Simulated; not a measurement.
# TiC+ (quartet): PBE, BLYP, r2SCAN, B97M-V, PBE0, B3LYP, wB97M-V, B2PLYP over vertical gaps between states, def2-QZVPP

Aim: run TiC+ (quartet) with these functionals over vertical gaps between states, and hold them against the top wave-function level at the same points.

Program: an electronic-structure code, Gaussian basis. Level of theory: def2-QZVPP, all electrons in the functionals, frozen cores in the correlation of double hybrids and RPA. These are calculated values, not measurements.

Plan: PBE, BLYP, r2SCAN, B97M-V, PBE0, B3LYP, wB97M-V, B2PLYP, at charge 1, quartet; charge 1, doublet; charge 1, sextet.

### 1 The geometry

The geometry is a PBE0/def2-TZVP stationary point (not a proven minimum).

2 atoms, charge 1, spin multiplicity 4.

Atoms are counted from 1 here; the program's logs count them from 0.

Bond lengths: Ti1–C2 1.772 Å.

No dispersion term is added; B97M-V, wB97M-V hold VV10 nonlocal correlation. B3LYP takes the VWN-RPA correlation.

The geometry shown and the zero of energy belong to the point charge 1, quartet. The yardstick, UCCSD(T), and other wave-function levels (R restricted, U unrestricted, valence and pair active spaces) come from earlier runs.

### 2 PBE, charge 1, quartet

Input file in.yaml:

```yaml
crystal:
  periodic: [false, false, false]
  atoms:
    - {symbol: Ti, position_ang: [0.000000, 0.000000, 0.000000]}
    - {symbol: C, position_ang: [0.000000, 0.000000, 1.771600]}
basis:
  gaussian: {orbitals: "def2-QZVPP.json"}
total_charge: 1
magnetization: {spin_polarized: true, initial_magnetization: 3}
hamiltonian: {xc: {name: PBE}}
output: {orbitals: {seedname: orbitals}}
```

Launch:

```console
> dft run in.yaml --threads 2 --pin off --events-out ev --progress --plain --max-ram 24576MiB --backend cuda --devices 0, --max-vram 18GiB
```

Log:

```text
Functional definition: PBE
  name "PBE"
  cite "Perdew, Burke & Ernzerhof, Phys. Rev. Lett. 77, 3865 (1996) doi:10.1103/PhysRevLett.77.3865"
  parent pbe
  parameter kappa = 0.804
  parameter beta = 0.06672455060314922
  exchange = pbe_x(kappa = kappa, mu = beta*pi^2/3)
  correlation = pbe_c(beta = beta)
635 factors; their error is unknown
mean field evaluation 1: about -24122.5150 eV, gradient 4.5e1 eV
mean field evaluation 2: about -24073.9779 eV, gradient 8.0e1 eV
mean field evaluation 4: about -24130.6887 eV, gradient 1.9e1 eV
mean field evaluation 8: about -24131.9506 eV, gradient 6.7e-1 eV
mean field evaluation 16: about -24131.9483 eV, gradient 6.2e-4 eV
mean field evaluation 32: about -24122.5150 eV, gradient 4.5e1 eV
mean field evaluation 64: about -24131.9483 eV, gradient 1.5e-6 eV
mean field evaluation 96: about -24131.9764 eV, gradient 6.5e-3 eV
mean field evaluation 128: about -24131.9570 eV, gradient 4.9e-1 eV
mean field evaluation 160: about -24131.6051 eV, gradient 5.3e0 eV
mean field evaluation 192: about -24131.9630 eV, gradient 1.3e0 eV
mean field -24131.97638991 eV, -886.8337750880 hartree, gradient 2.0e-6 eV, S^2 3.754678; 14 other end points of the search recorded, 0 dependent functions left out
reference -24131.97643166 eV, -886.8337766225 hartree; 15, 12 occupied and 135, 138 virtual orbitals, 635 factors
Total energy: -24131.97643166 eV, -886.8337766225 hartree
```

Wall time 16 s (1 × H100 (card shared with other runs) with 2 threads of AMD EPYC 7R13, shared host); peak host memory 0.81 GiB.

From the report: ⟨S²⟩ of the determinant 3.755 (pure quartet: 3.75).

### 3 PBE, charge 1, doublet

Edit in.yaml of step 2 so:

```diff
@@ -8,3 +8,3 @@
 total_charge: 1
-magnetization: {spin_polarized: true, initial_magnetization: 3}
+magnetization: {spin_polarized: true, initial_magnetization: 1}
 hamiltonian: {xc: {name: PBE}}
```

Launched as before.

Log, cut to the lines that bear on the results:

```text
Functional definition: PBE
  name "PBE"
  cite "Perdew, Burke & Ernzerhof, Phys. Rev. Lett. 77, 3865 (1996) doi:10.1103/PhysRevLett.77.3865"
  parent pbe
[...]
635 factors; their error is unknown
[...]
mean field -24132.53410179 eV, -886.8542706217 hartree, gradient 9.8e-6 eV, S^2 0.766761; 9 other end points of the search recorded, 0 dependent functions left out
reference -24132.53413975 eV, -886.8542720167 hartree; 14, 13 occupied and 136, 137 virtual orbitals, 635 factors
Total energy: -24132.53413975 eV, -886.8542720167 hartree
```

It took 17 s on 1 × H100 (card shared with other runs) with 2 threads of AMD EPYC 7R13, shared host; peak host memory 0.82 GiB.

From the report: ⟨S²⟩ of the determinant 0.767 (pure doublet: 0.75).

From charge 1, quartet: -0.558 eV.

### 4 PBE, charge 1, sextet

Edit in.yaml of step 3 so:

```diff
@@ -8,3 +8,3 @@
 total_charge: 1
-magnetization: {spin_polarized: true, initial_magnetization: 1}
+magnetization: {spin_polarized: true, initial_magnetization: 5}
 hamiltonian: {xc: {name: PBE}}
```

The command is unchanged.

Log, cut to the lines that bear on the results:

```text
Functional definition: PBE
  name "PBE"
  cite "Perdew, Burke & Ernzerhof, Phys. Rev. Lett. 77, 3865 (1996) doi:10.1103/PhysRevLett.77.3865"
  parent pbe
[...]
635 factors; their error is unknown
[...]
mean field -24130.66246436 eV, -886.7854892148 hartree, gradient 3.0e-6 eV, S^2 8.751276; 15 other end points of the search recorded, 0 dependent functions left out
reference -24130.66251160 eV, -886.7854909509 hartree; 16, 11 occupied and 134, 139 virtual orbitals, 635 factors
Total energy: -24130.66251160 eV, -886.7854909509 hartree
```

Wall time 7 s (1 × H100 (card shared with other runs) with 2 threads of AMD EPYC 7R13, shared host); peak host memory 0.81 GiB.

From the report: ⟨S²⟩ of the determinant 8.751 (pure sextet: 8.75).

From charge 1, quartet: +1.314 eV.

### 5 BLYP, charge 1, quartet

Edit in.yaml of step 4 so:

```diff
@@ -8,4 +8,3 @@
 total_charge: 1
-magnetization: {spin_polarized: true, initial_magnetization: 5}
-hamiltonian: {xc: {name: PBE}}
-output: {orbitals: {seedname: orbitals}}
+magnetization: {spin_polarized: true, initial_magnetization: 3}
+hamiltonian: {xc: {name: BLYP}}
```

Same command.

Log, cut to the lines that bear on the results:

```text
Functional definition: BLYP
  name "BLYP"
  cite "Becke, Phys. Rev. A 38, 3098 (1988) doi:10.1103/PhysRevA.38.3098"
  cite "Lee, Yang & Parr, Phys. Rev. B 37, 785 (1988) doi:10.1103/PhysRevB.37.785"
[...]
635 factors; their error is unknown
[...]
mean field -24140.05227143 eV, -887.1305582598 hartree, gradient 3.4e-6 eV, S^2 3.754343; 13 other end points of the search recorded, 0 dependent functions left out
reference -24140.05254113 eV, -887.1305681712 hartree; 15, 12 occupied and 135, 138 virtual orbitals, 635 factors
Total energy: -24140.05254113 eV, -887.1305681712 hartree
```

Run time: 12 s. Hardware: 1 × H100 (card shared with other runs) with 2 threads of AMD EPYC 7R13, shared host; peak host memory 0.81 GiB.

From the report: ⟨S²⟩ of the determinant 3.754 (pure quartet: 3.75).

### 6 BLYP, charge 1, doublet

Edit in.yaml of step 5 so:

```diff
@@ -8,3 +8,3 @@
 total_charge: 1
-magnetization: {spin_polarized: true, initial_magnetization: 3}
+magnetization: {spin_polarized: true, initial_magnetization: 1}
 hamiltonian: {xc: {name: BLYP}}
```

The command is unchanged.

Log, cut to the lines that bear on the results:

```text
Functional definition: BLYP
  name "BLYP"
  cite "Becke, Phys. Rev. A 38, 3098 (1988) doi:10.1103/PhysRevA.38.3098"
  cite "Lee, Yang & Parr, Phys. Rev. B 37, 785 (1988) doi:10.1103/PhysRevB.37.785"
[...]
635 factors; their error is unknown
[...]
mean field -24140.60153544 eV, -887.1507433399 hartree, gradient 1.8e-6 eV, S^2 0.764528; 9 other end points of the search recorded, 0 dependent functions left out
reference -24140.60181477 eV, -887.1507536053 hartree; 14, 13 occupied and 136, 137 virtual orbitals, 635 factors
Total energy: -24140.60181477 eV, -887.1507536053 hartree
```

It took 14 s on 1 × H100 (card shared with other runs) with 2 threads of AMD EPYC 7R13, shared host; peak host memory 0.81 GiB.

From the report: ⟨S²⟩ of the determinant 0.765 (pure doublet: 0.75).

From charge 1, quartet: -0.549 eV.

### 7 BLYP, charge 1, sextet

Edit in.yaml of step 6 so:

```diff
@@ -8,3 +8,3 @@
 total_charge: 1
-magnetization: {spin_polarized: true, initial_magnetization: 1}
+magnetization: {spin_polarized: true, initial_magnetization: 5}
 hamiltonian: {xc: {name: BLYP}}
```

Launched as before.

Log, cut to the lines that bear on the results:

```text
Functional definition: BLYP
  name "BLYP"
  cite "Becke, Phys. Rev. A 38, 3098 (1988) doi:10.1103/PhysRevA.38.3098"
  cite "Lee, Yang & Parr, Phys. Rev. B 37, 785 (1988) doi:10.1103/PhysRevB.37.785"
[...]
635 factors; their error is unknown
[...]
mean field -24138.62738647 eV, -887.0781947036 hartree, gradient 8.7e-6 eV, S^2 8.751639; 16 other end points of the search recorded, 0 dependent functions left out
reference -24138.62765172 eV, -887.0782044513 hartree; 16, 11 occupied and 134, 139 virtual orbitals, 635 factors
Total energy: -24138.62765172 eV, -887.0782044513 hartree
```

Wall time 27 s (1 × H100 (card shared with other runs) with 2 threads of AMD EPYC 7R13, shared host); peak host memory 0.8 GiB.

From the report: ⟨S²⟩ of the determinant 8.752 (pure sextet: 8.75).

From charge 1, quartet: +1.425 eV.

### 8 r2SCAN, charge 1, quartet

Edit in.yaml of step 7 so:

```diff
@@ -8,3 +8,3 @@
 total_charge: 1
-magnetization: {spin_polarized: true, initial_magnetization: 5}
-hamiltonian: {xc: {name: BLYP}}
+magnetization: {spin_polarized: true, initial_magnetization: 3}
+hamiltonian: {xc: {name: r2SCAN}}
```

The command is unchanged.

Log, cut to the lines that bear on the results:

```text
Functional definition: r2SCAN
  name "r2SCAN"
  cite "Furness, Kaplan, Ning, Perdew & Sun, J. Phys. Chem. Lett. 11, 8208 (2020) doi:10.1021/acs.jpclett.0c02405"
  cite "Furness, Kaplan, Ning, Perdew & Sun, J. Phys. Chem. Lett. 11, 9248 (2020) doi:10.1021/acs.jpclett.0c03077"
  parent r2scan
[...]
635 factors; their error is unknown
[...]
mean field -24137.89353948 eV, -887.0512263241 hartree, gradient 3.5e-6 eV, S^2 3.763715; 11 other end points of the search recorded, 0 dependent functions left out
reference -24137.89355456 eV, -887.0512268780 hartree; 15, 12 occupied and 135, 138 virtual orbitals, 635 factors
Total energy: -24137.89355456 eV, -887.0512268780 hartree
```

Run time: 11 s. Hardware: 1 × H100 (card shared with other runs) with 2 threads of AMD EPYC 7R13, shared host; peak host memory 0.83 GiB.

From the report: ⟨S²⟩ of the determinant 3.764 (pure quartet: 3.75).

### 9 r2SCAN, charge 1, doublet

Edit in.yaml of step 8 so:

```diff
@@ -8,3 +8,3 @@
 total_charge: 1
-magnetization: {spin_polarized: true, initial_magnetization: 3}
+magnetization: {spin_polarized: true, initial_magnetization: 1}
 hamiltonian: {xc: {name: r2SCAN}}
```

The command is unchanged.

Log, cut to the lines that bear on the results:

```text
Functional definition: r2SCAN
  name "r2SCAN"
  cite "Furness, Kaplan, Ning, Perdew & Sun, J. Phys. Chem. Lett. 11, 8208 (2020) doi:10.1021/acs.jpclett.0c02405"
  cite "Furness, Kaplan, Ning, Perdew & Sun, J. Phys. Chem. Lett. 11, 9248 (2020) doi:10.1021/acs.jpclett.0c03077"
  parent r2scan
[...]
635 factors; their error is unknown
[...]
mean field -24138.21114670 eV, -887.0628981741 hartree, gradient 4.3e-6 eV, S^2 1.131566; 24 other end points of the search recorded, 0 dependent functions left out
reference -24138.21116144 eV, -887.0628987157 hartree; 14, 13 occupied and 136, 137 virtual orbitals, 635 factors
Total energy: -24138.21116144 eV, -887.0628987157 hartree
```

It took 13 s on 1 × H100 (card shared with other runs) with 2 threads of AMD EPYC 7R13, shared host; peak host memory 0.85 GiB.

From the report: ⟨S²⟩ of the determinant 1.132 (pure doublet: 0.75).

From charge 1, quartet: -0.318 eV.

### 10 r2SCAN, charge 1, sextet

Edit in.yaml of step 9 so:

```diff
@@ -8,3 +8,3 @@
 total_charge: 1
-magnetization: {spin_polarized: true, initial_magnetization: 1}
+magnetization: {spin_polarized: true, initial_magnetization: 5}
 hamiltonian: {xc: {name: r2SCAN}}
```

Same command.

Log, cut to the lines that bear on the results:

```text
Functional definition: r2SCAN
  name "r2SCAN"
  cite "Furness, Kaplan, Ning, Perdew & Sun, J. Phys. Chem. Lett. 11, 8208 (2020) doi:10.1021/acs.jpclett.0c02405"
  cite "Furness, Kaplan, Ning, Perdew & Sun, J. Phys. Chem. Lett. 11, 9248 (2020) doi:10.1021/acs.jpclett.0c03077"
  parent r2scan
[...]
635 factors; their error is unknown
[...]
mean field -24136.92938720 eV, -887.0157943812 hartree, gradient 7.2e-6 eV, S^2 8.752624; 15 other end points of the search recorded, 0 dependent functions left out
reference -24136.92940473 eV, -887.0157950255 hartree; 16, 11 occupied and 134, 139 virtual orbitals, 635 factors
Total energy: -24136.92940473 eV, -887.0157950255 hartree
```

Wall time 18 s (1 × H100 (card shared with other runs) with 2 threads of AMD EPYC 7R13, shared host); peak host memory 0.84 GiB.

From the report: ⟨S²⟩ of the determinant 8.753 (pure sextet: 8.75).

From charge 1, quartet: +0.964 eV.

### 11 B97M-V, charge 1, quartet

Edit in.yaml of step 10 so:

```diff
@@ -8,3 +8,3 @@
 total_charge: 1
-magnetization: {spin_polarized: true, initial_magnetization: 5}
-hamiltonian: {xc: {name: r2SCAN}}
+magnetization: {spin_polarized: true, initial_magnetization: 3}
+hamiltonian: {xc: {name: B97M-V}}
```

Same command.

Log, cut to the lines that bear on the results:

```text
Functional definition: B97M-V
  name "B97M-V"
  cite "Mardirossian & Head-Gordon, J. Chem. Phys. 142, 074111 (2015) doi:10.1063/1.4907719"
  cite "Becke, J. Chem. Phys. 107, 8554 (1997) doi:10.1063/1.475007"
  cite "Vydrov & Van Voorhis, J. Chem. Phys. 133, 244103 (2010) doi:10.1063/1.3521275"
  # Of w^i u^j: cxij and so on, Table III.
[...]
  gx(w, u) = cx00 + cx01*u + cx02*u^2 + (cx10 + cx11*u)*w
  gss(w, u) = css00 + css02*u^2 + css10*w + (css32*w^3 + css42*w^4)*u^2
  gos(w, u) = cos00 + cos01*u + cos03*u^3 + cos10*w + cos32*w^3*u^2
[...]
      + integral(e_c_pw_mod_opposite_spin*gos(b97_w_opposite, b97_u_opposite)) + vv10(b, c)
635 factors; their error is unknown
[...]
mean field -24133.48291404 eV, -886.8891388288 hartree, gradient 2.9e-6 eV, S^2 3.757651; 11 other end points of the search recorded, 0 dependent functions left out
reference -24133.48297052 eV, -886.8891409042 hartree; 15, 12 occupied and 135, 138 virtual orbitals, 635 factors
Total energy: -24133.48297052 eV, -886.8891409042 hartree
```

It took 9.5 s on 1 × H100 (card shared with other runs) with 2 threads of AMD EPYC 7R13, shared host; peak host memory 0.91 GiB.

From the report: ⟨S²⟩ of the determinant 3.758 (pure quartet: 3.75).

### 12 B97M-V, charge 1, doublet

Edit in.yaml of step 11 so:

```diff
@@ -8,3 +8,3 @@
 total_charge: 1
-magnetization: {spin_polarized: true, initial_magnetization: 3}
+magnetization: {spin_polarized: true, initial_magnetization: 1}
 hamiltonian: {xc: {name: B97M-V}}
```

The command is unchanged.

Log, cut to the lines that bear on the results:

```text
Functional definition: B97M-V
  name "B97M-V"
  cite "Mardirossian & Head-Gordon, J. Chem. Phys. 142, 074111 (2015) doi:10.1063/1.4907719"
  cite "Becke, J. Chem. Phys. 107, 8554 (1997) doi:10.1063/1.475007"
  cite "Vydrov & Van Voorhis, J. Chem. Phys. 133, 244103 (2010) doi:10.1063/1.3521275"
  # Of w^i u^j: cxij and so on, Table III.
[...]
  gx(w, u) = cx00 + cx01*u + cx02*u^2 + (cx10 + cx11*u)*w
  gss(w, u) = css00 + css02*u^2 + css10*w + (css32*w^3 + css42*w^4)*u^2
  gos(w, u) = cos00 + cos01*u + cos03*u^3 + cos10*w + cos32*w^3*u^2
[...]
      + integral(e_c_pw_mod_opposite_spin*gos(b97_w_opposite, b97_u_opposite)) + vv10(b, c)
635 factors; their error is unknown
[...]
mean field -24133.71545262 eV, -886.8976844640 hartree, gradient 1.0e-5 eV, S^2 1.023501; 19 other end points of the search recorded, 0 dependent functions left out
reference -24133.71550748 eV, -886.8976864799 hartree; 14, 13 occupied and 136, 137 virtual orbitals, 635 factors
Total energy: -24133.71550748 eV, -886.8976864799 hartree
```

Run time: 26 s. Hardware: 1 × H100 (card shared with other runs) with 2 threads of AMD EPYC 7R13, shared host; peak host memory 0.91 GiB.

From the report: ⟨S²⟩ of the determinant 1.024 (pure doublet: 0.75).

From charge 1, quartet: -0.233 eV.

### 13 B97M-V, charge 1, sextet

Edit in.yaml of step 12 so:

```diff
@@ -8,3 +8,3 @@
 total_charge: 1
-magnetization: {spin_polarized: true, initial_magnetization: 1}
+magnetization: {spin_polarized: true, initial_magnetization: 5}
 hamiltonian: {xc: {name: B97M-V}}
```

The command is unchanged.

Log, cut to the lines that bear on the results:

```text
Functional definition: B97M-V
  name "B97M-V"
  cite "Mardirossian & Head-Gordon, J. Chem. Phys. 142, 074111 (2015) doi:10.1063/1.4907719"
  cite "Becke, J. Chem. Phys. 107, 8554 (1997) doi:10.1063/1.475007"
  cite "Vydrov & Van Voorhis, J. Chem. Phys. 133, 244103 (2010) doi:10.1063/1.3521275"
  # Of w^i u^j: cxij and so on, Table III.
[...]
  gx(w, u) = cx00 + cx01*u + cx02*u^2 + (cx10 + cx11*u)*w
  gss(w, u) = css00 + css02*u^2 + css10*w + (css32*w^3 + css42*w^4)*u^2
  gos(w, u) = cos00 + cos01*u + cos03*u^3 + cos10*w + cos32*w^3*u^2
[...]
      + integral(e_c_pw_mod_opposite_spin*gos(b97_w_opposite, b97_u_opposite)) + vv10(b, c)
635 factors; their error is unknown
[...]
mean field -24132.57403525 eV, -886.8557381492 hartree, gradient 1.6e-5 eV, S^2 8.753363; 8 other end points of the search recorded, 0 dependent functions left out
reference -24132.57409787 eV, -886.8557404506 hartree; 16, 11 occupied and 134, 139 virtual orbitals, 635 factors
Total energy: -24132.57409787 eV, -886.8557404506 hartree
```

It took 12 s on 1 × H100 (card shared with other runs) with 2 threads of AMD EPYC 7R13, shared host; peak host memory 0.91 GiB.

From the report: ⟨S²⟩ of the determinant 8.753 (pure sextet: 8.75).

From charge 1, quartet: +0.909 eV.

### 14 PBE0, charge 1, quartet

Edit in.yaml of step 13 so:

```diff
@@ -8,3 +8,4 @@
 total_charge: 1
-magnetization: {spin_polarized: true, initial_magnetization: 5}
-hamiltonian: {xc: {name: B97M-V}}
+magnetization: {spin_polarized: true, initial_magnetization: 3}
+hamiltonian: {xc: {name: PBE0}}
+output: {orbitals: {seedname: orbitals}}
```

The command is unchanged.

Log:

```text
Functional definition: PBE0
  name "PBE0"
  cite "Adamo & Barone, J. Chem. Phys. 110, 6158 (1999) doi:10.1063/1.478522"
  cite "Perdew, Burke & Ernzerhof, Phys. Rev. Lett. 77, 3865 (1996) doi:10.1103/PhysRevLett.77.3865"
  parent pbe
  parameter a = 0.25
  parameter kappa = 0.804
  parameter beta = 0.06672455060314922
  exchange = (1 - a)*pbe_x(kappa = kappa, mu = beta*pi^2/3) + a*exact_x
  correlation = pbe_c(beta = beta)
714 factors; their error is unknown
mean field evaluation 1: about -24124.0452 eV, gradient 4.2e1 eV
mean field evaluation 2: about -24088.1374 eV, gradient 8.9e1 eV
mean field evaluation 4: about -24132.0501 eV, gradient 8.5e0 eV
mean field evaluation 8: about -24132.3422 eV, gradient 1.6e-1 eV
mean field evaluation 16: about -24132.3878 eV, gradient 1.1e-2 eV
mean field evaluation 32: about -24132.3878 eV, gradient 4.6e-6 eV
mean field -24132.38780272 eV, -886.8488942301 hartree, gradient 4.6e-6 eV, S^2 3.762360; 4 other end points of the search recorded, 0 dependent functions left out
reference -24132.38783220 eV, -886.8488953133 hartree; 15, 12 occupied and 135, 138 virtual orbitals, 714 factors
Total energy: -24132.38783220 eV, -886.8488953133 hartree
```

Wall time 6 s (1 × H100 (card shared with other runs) with 2 threads of AMD EPYC 7R13, shared host); peak host memory 0.83 GiB.

From the report: ⟨S²⟩ of the determinant 3.762 (pure quartet: 3.75).

### 15 PBE0, charge 1, doublet

Edit in.yaml of step 14 so:

```diff
@@ -8,3 +8,3 @@
 total_charge: 1
-magnetization: {spin_polarized: true, initial_magnetization: 3}
+magnetization: {spin_polarized: true, initial_magnetization: 1}
 hamiltonian: {xc: {name: PBE0}}
```

Launched as before.

Log:

```text
Functional definition: PBE0
  name "PBE0"
  cite "Adamo & Barone, J. Chem. Phys. 110, 6158 (1999) doi:10.1063/1.478522"
  cite "Perdew, Burke & Ernzerhof, Phys. Rev. Lett. 77, 3865 (1996) doi:10.1103/PhysRevLett.77.3865"
  parent pbe
  parameter a = 0.25
  parameter kappa = 0.804
  parameter beta = 0.06672455060314922
  exchange = (1 - a)*pbe_x(kappa = kappa, mu = beta*pi^2/3) + a*exact_x
  correlation = pbe_c(beta = beta)
714 factors; their error is unknown
mean field evaluation 1: about -24112.4051 eV, gradient 6.6e1 eV
mean field evaluation 2: about -23927.6758 eV, gradient 1.8e2 eV
mean field evaluation 4: about -24131.5965 eV, gradient 1.4e1 eV
mean field evaluation 8: about -24132.5563 eV, gradient 3.0e-1 eV
mean field evaluation 16: about -24132.6521 eV, gradient 5.3e-3 eV
mean field evaluation 32: about -24132.2739 eV, gradient 7.2e0 eV
mean field -24132.65205607 eV, -886.8586053614 hartree, gradient 8.7e-6 eV, S^2 1.146186; 2 other end points of the search recorded, 0 dependent functions left out
reference -24132.65208623 eV, -886.8586064699 hartree; 14, 13 occupied and 136, 137 virtual orbitals, 714 factors
Total energy: -24132.65208623 eV, -886.8586064699 hartree
```

It took 3.4 s on 1 × H100 (card shared with other runs) with 2 threads of AMD EPYC 7R13, shared host; peak host memory 0.83 GiB.

From the report: ⟨S²⟩ of the determinant 1.146 (pure doublet: 0.75).

From charge 1, quartet: -0.264 eV.

### 16 PBE0, charge 1, sextet

Edit in.yaml of step 15 so:

```diff
@@ -8,3 +8,3 @@
 total_charge: 1
-magnetization: {spin_polarized: true, initial_magnetization: 1}
+magnetization: {spin_polarized: true, initial_magnetization: 5}
 hamiltonian: {xc: {name: PBE0}}
```

Same command.

Log:

```text
Functional definition: PBE0
  name "PBE0"
  cite "Adamo & Barone, J. Chem. Phys. 110, 6158 (1999) doi:10.1063/1.478522"
  cite "Perdew, Burke & Ernzerhof, Phys. Rev. Lett. 77, 3865 (1996) doi:10.1103/PhysRevLett.77.3865"
  parent pbe
  parameter a = 0.25
  parameter kappa = 0.804
  parameter beta = 0.06672455060314922
  exchange = (1 - a)*pbe_x(kappa = kappa, mu = beta*pi^2/3) + a*exact_x
  correlation = pbe_c(beta = beta)
714 factors; their error is unknown
mean field evaluation 1: about -24126.1644 eV, gradient 3.7e1 eV
mean field evaluation 2: about -24127.3510 eV, gradient 3.4e1 eV
mean field evaluation 4: about -24131.2323 eV, gradient 3.5e0 eV
mean field evaluation 8: about -24131.2905 eV, gradient 4.5e-2 eV
mean field evaluation 16: about -24131.3330 eV, gradient 3.0e-2 eV
mean field evaluation 32: about -24131.3031 eV, gradient 4.8e0 eV
mean field -24131.46487193 eV, -886.8149771489 hartree, gradient 8.3e-6 eV, S^2 8.751659; 4 other end points of the search recorded, 0 dependent functions left out
reference -24131.46490693 eV, -886.8149784354 hartree; 16, 11 occupied and 134, 139 virtual orbitals, 714 factors
Total energy: -24131.46490693 eV, -886.8149784354 hartree
```

It took 5.5 s on 1 × H100 (card shared with other runs) with 2 threads of AMD EPYC 7R13, shared host; peak host memory 0.82 GiB.

From the report: ⟨S²⟩ of the determinant 8.752 (pure sextet: 8.75).

From charge 1, quartet: +0.923 eV.

(Continued in part 2 of 2.)
